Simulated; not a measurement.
# CdAu: how the settings move a relaxation

Aim: see which settings change the result for CdAu, by how much, and at what cost.

Program: an electronic-structure code. Level of theory: reference: DFT, r2SCAN, PAW with the program's default frozen-core files, scalar-relativistic. These are calculated values, not measurements.

## Step 1: The system as given

Symmetry: Pm-3m, No. 221, cubic system. Conventional cell: a = 3.361 Å, b = 3.361 Å, c = 3.361 Å, α = 90.00°, β = 90.00°, γ = 90.00°. Around Cd (site symmetry m-3m) lie 8 Au at 2.91 Å. Au (site symmetry m-3m) has 8 Cd at 2.91 Å as nearest neighbours.

As a file:

```xyz
2
Lattice="3.3610 0.0000 0.0000 0.0000 3.3610 0.0000 0.0000 0.0000 3.3610" Properties=species:S:1:pos:R:3 pbc="T T T"
Cd    0.0000    0.0000    0.0000
Au    1.6805    1.6805    1.6805
```

## Step 2: The reference run

The input, input.yaml:

```yaml
crystal:
  lattice:
    - [3.36095728, 0.0, 0.0]
    - [0.0, 3.36095728, 0.0]
    - [0.0, 0.0, 3.36095728]
  atoms:
    - { symbol: Cd, position: [0.0, 0.0, 0.0] }
    - { symbol: Au, position: [0.5, 0.5, 0.5] }
kpoints:
  mp_grid: { grid: [10, 10, 10] }
scf:
  occupations: { method: fermi_dirac, width: 0.05 }
hamiltonian:
  xc: r2scan
  pseudopotentials: { kind: paw }
output:
  forces: true
  stress: true
  efg: { contact_densities: true }
relax:
  f_tol: 0.005
  max_steps: 80
  cell: {}
```

Run with:

```bash
> dft run input.yaml --threads 1 --pin off --max-ram 2048MiB --backend cpu --events-out ev --progress --plain --runs-dir out
```

Excerpt of the output:

```text
[...]
Basis set: ecut = 500 eV, 949 PW (Γ), exchange–correlation on 100×100×100 points (64 copies of the dense FFT grid, shifted against one another)
[...]
k-points: 56 of 1000
[...]
SCF iter   1: F=—  HF=-21432.112285 eV  |F-HF|=—  |Δ(HF+E_count)|=         —  Δρ=1.21e-2  dr2=6.73e-2  dr2_τ=1.75e-2  ethr=1.77e-3  ⟨swp⟩=6.0  Hψ=5433  notcnv=0
preconditioner: auto → Kerker (q_TF=auto, 2.741 Å⁻¹)  [metal: Δε(μ)=0.060 eV  Ē_g=13.359 eV  σ=0.050 eV  W_gap=0.28  n_scr=18 (ndim 8)  ℏωp=28.9 eV  f_vac=0.000  D(μ)=0.69/eV (n_scr^D=0)]
SCF iter   2: F=—  HF=-21432.103342 eV  |F-HF|=—  |Δ(HF+E_count)|=   8.94e-3  Δρ=5.26e-3  dr2=1.16e-2  dr2_τ=1.63e-3  ethr=1.73e-4  ⟨swp⟩=2.0  Hψ=2103  notcnv=0  defer=18
[...]
relax step   1: F+E_penalty+E_count = -21432.10387998 eV  Δ(F+E_penalty+E_count) = +0.000e0 eV  max|allowed force component| = 6.285e-29 eV/Å  Δτ_max = 0.0000 Å  P = -0.904 GPa  Ω = 37.965 Å³  (8 SCF iters, dr2 threshold 1.00e-7 eV, accepted)
[...]
relax step   2: F+E_penalty+E_count = -21432.10376728 eV  Δ(F+E_penalty+E_count) = +1.127e-4 eV  max|allowed force component| = 6.081e-30 eV/Å  Δτ_max = 0.0000 Å  P = +1.197 GPa  Ω = 37.228 Å³  energy of the carried Pulay correction = +4.581e-4 eV  (6 SCF iter
[...]
relax step   3: F+E_penalty+E_count = -21432.10501464 eV  Δ(F+E_penalty+E_count) = -1.135e-3 eV  max|allowed force component| = 8.415e-30 eV/Å  Δτ_max = 0.0000 Å  P = -0.023 GPa  Ω = 37.645 Å³  energy of the carried Pulay correction = +1.982e-4 eV  (9 SCF iter
[...]
SCF iter   3: F=—  HF=-21432.104812 eV  |F-HF|=—  |Δ(HF+E_count)|=   1.76e-8  Δρ=1.23e-6  dr2=1.07e-10  dr2_τ=1.39e-10  ethr=1.95e-11  ⟨swp⟩=2.1  Hψ=2004  notcnv=0
SCF iter   4: F=-21432.104812 eV  HF=-21432.104812 eV  |F-HF|=2.55e-11  |Δ(HF+E_count)|=  3.71e-10  Δρ=2.34e-7  dr2=1.01e-11  dr2_τ=2.49e-12  ethr=1.00e-12  ⟨swp⟩=5.3  Hψ=5463  notcnv=0
[...]
relax step   4: F+E_penalty+E_count = -21432.10481160 eV  Δ(F+E_penalty+E_count) = +2.030e-4 eV  max|allowed force component| = 2.542e-29 eV/Å  Δτ_max = 0.0000 Å  P = -0.027 GPa  Ω = 37.645 Å³  stress off target by 2.67e-2 GPa  SCF on the basis re-selected at 
[...]
SCF converged after 4 iterations
Free energy (F): -21432.104812 eV
[...]
E sigma→0 (E₀):  -21432.102316 eV
[...]
Fermi energy:    17.791762 eV
[...]
  P = ⅓ Tr σ = -0.0267 GPa (-0.267 kbar)
[...]
--- Relaxed structure (3 steps of the walk, 2 accepted, 1 SCFs on fresh bases) ---
[...]
```

Wall time 14 s (1 thread of Intel Xeon 6975P-C (Granite Rapids), shared host); peak memory 0.51 GiB.

## Step 3: Changing settings: dr2_threshold 1.0e-11

input.yaml, as its differences from that of step 2:

```diff
@@ -12,2 +12,3 @@
   occupations: { method: fermi_dirac, width: 0.05 }
+  convergence: { dr2_threshold: 1.0e-11 }
 hamiltonian:
@@ -19,2 +20,6 @@
   efg: { contact_densities: true }
+  write_density: true
+  write_potential: true
+  elf: true
+  volumetric_format: npy
 relax:
```

Run with:

```bash
> dft run input.yaml --threads 1 --pin off --max-ram 2048MiB --backend cpu --events-out ev --progress --plain --runs-dir out
```

Log, cut to the lines that bear on the results:

```text
Cd, Au: output.efg is read without spin–orbit coupling, which moves field gradients at and beside such atoms by some per cent and up to a factor of two; PAW files take it under magnetization.noncollinear and magnetization.spin_orbit
[...]
Pseudopotentials: kind: paw
Pseudopotential: Cd, paw, valence charge 20, recommended cutoff 500 eV (meta_gga)
Pseudopotential: Au, paw, valence charge 19, recommended cutoff 500 eV (meta_gga)
Functional definition: r2SCAN
[...]
Crystal: 2 atoms, lattice volume = 37.965 Å³
Basis set: ecut = 500 eV, 949 PW (Γ), exchange–correlation on 100×100×100 points (64 copies of the dense FFT grid, shifted against one another)
Bands: 24, of which v1, the nominal top of the filled ones, is band 20 counted from 1 (19 counted from 0)
Symmetry: 48 space group operations
Space group: Pm-3m (ITA 221), of the structure as read, at distance tolerance 3.4e-5 Å
k-points: 56 of 1000
[...]
SCF iter   1: F=—  HF=-21432.112285 eV  |F-HF|=—  |Δ(HF+E_count)|=         —  Δρ=1.21e-2  dr2=6.73e-2  dr2_τ=1.75e-2  ethr=1.77e-3  ⟨swp⟩=6.0  Hψ=5433  notcnv=0
[...]
relax step   1: F+E_penalty+E_count = -21432.10387998 eV  Δ(F+E_penalty+E_count) = +0.000e0 eV  max|allowed force component| = 1.400e-29 eV/Å  Δτ_max = 0.0000 Å  P = -0.904 GPa  Ω = 37.965 Å³  (11 SCF iters, accepted)
[...]
E sigma→0 (E₀):  -21432.102316 eV
Entropy (-TS):   -0.004992 eV (-2.496 meV/atom)
Fermi energy:    17.791753 eV
[...]
--- Forces (eV/Å), atoms counted from 1 ---
  atom   1  Cd     0.00000000    -0.00000000    -0.00000000
  atom   2  Au     0.00000000     0.00000000    -0.00000000
[...]
--- Stress (GPa, compression-positive) ---
       -0.026780       0.000000       0.000000
        0.000000      -0.026780       0.000000
        0.000000       0.000000      -0.026780
  P = ⅓ Tr σ = -0.0268 GPa (-0.268 kbar)
--- PAW observables at the nuclei: V_zz in 10²¹ V/m², potentials from the cell's mean, atoms counted from 1 ---
  atom   1  Cd V_zz =    -0.000000   η = 0.0000   by run symmetry: forbidden
            electrostatic potential = -7715.121922 V   contact ρ = 1035232.741748 e/Å³
  atom   2  Au V_zz =    +0.000000   η = 0.0000   by run symmetry: forbidden
            electrostatic potential = -16458.503455 V   contact ρ = 13072956.877766 e/Å³
--- Band table (eV; the first three rows and the last of 56) ---
[... band rows left out ...]
[...]
--- Relaxed structure (3 steps of the walk, 2 accepted, 1 SCFs on fresh bases) ---
  F+E_penalty+E_count = -21432.10481159 eV   max|allowed force component| = 3.813e-29 eV/Å   (the final SCF, on the basis selected at the relaxed cell)
  cell:  # Å, volume = 37.6445 Å³
    - [3.3514596388535454, 1.2839532962581572e-34, 1.2839532962581572e-34]
    - [1.2839532962581572e-34, 3.3514596388535454, 1.2839532962581572e-34]
    - [1.2839532962581572e-34, 1.2839532962581572e-34, 3.3514596388535454]
  atoms:
    - { symbol: Cd, position: [-2.714416196660105e-47, -2.497262900927297e-47, 2.1715329573280844e-48] }
    - { symbol: Au, position: [0.49999999999999994, 0.49999999999999994, 0.49999999999999994] }
```

Run time: 16 s. Hardware: 1 thread of Intel Xeon 6975P-C (Granite Rapids), shared host; peak memory 0.52 GiB.

The changed convergence setting doesn't alter the result here (within 0.5 meV/atom).

## Step 4: Side by side

```
                     run     ending  energy change  pressure (GPa)  gap (eV)  force (eV/Å)  cycles  time
               reference  converged              0             0.0      0.00          0.00      27  14 s
1: dr2_threshold 1.0e-11  converged   0.0 meV/atom             0.0      0.00          0.00      35  16 s
```

Times don't compare one to one where runs were asked for different outputs or read a saved state (see the inputs); cycles may leave out searches for a lower state.

What this shows: With the changed convergence setting the energy agrees within 0.5 meV/atom.
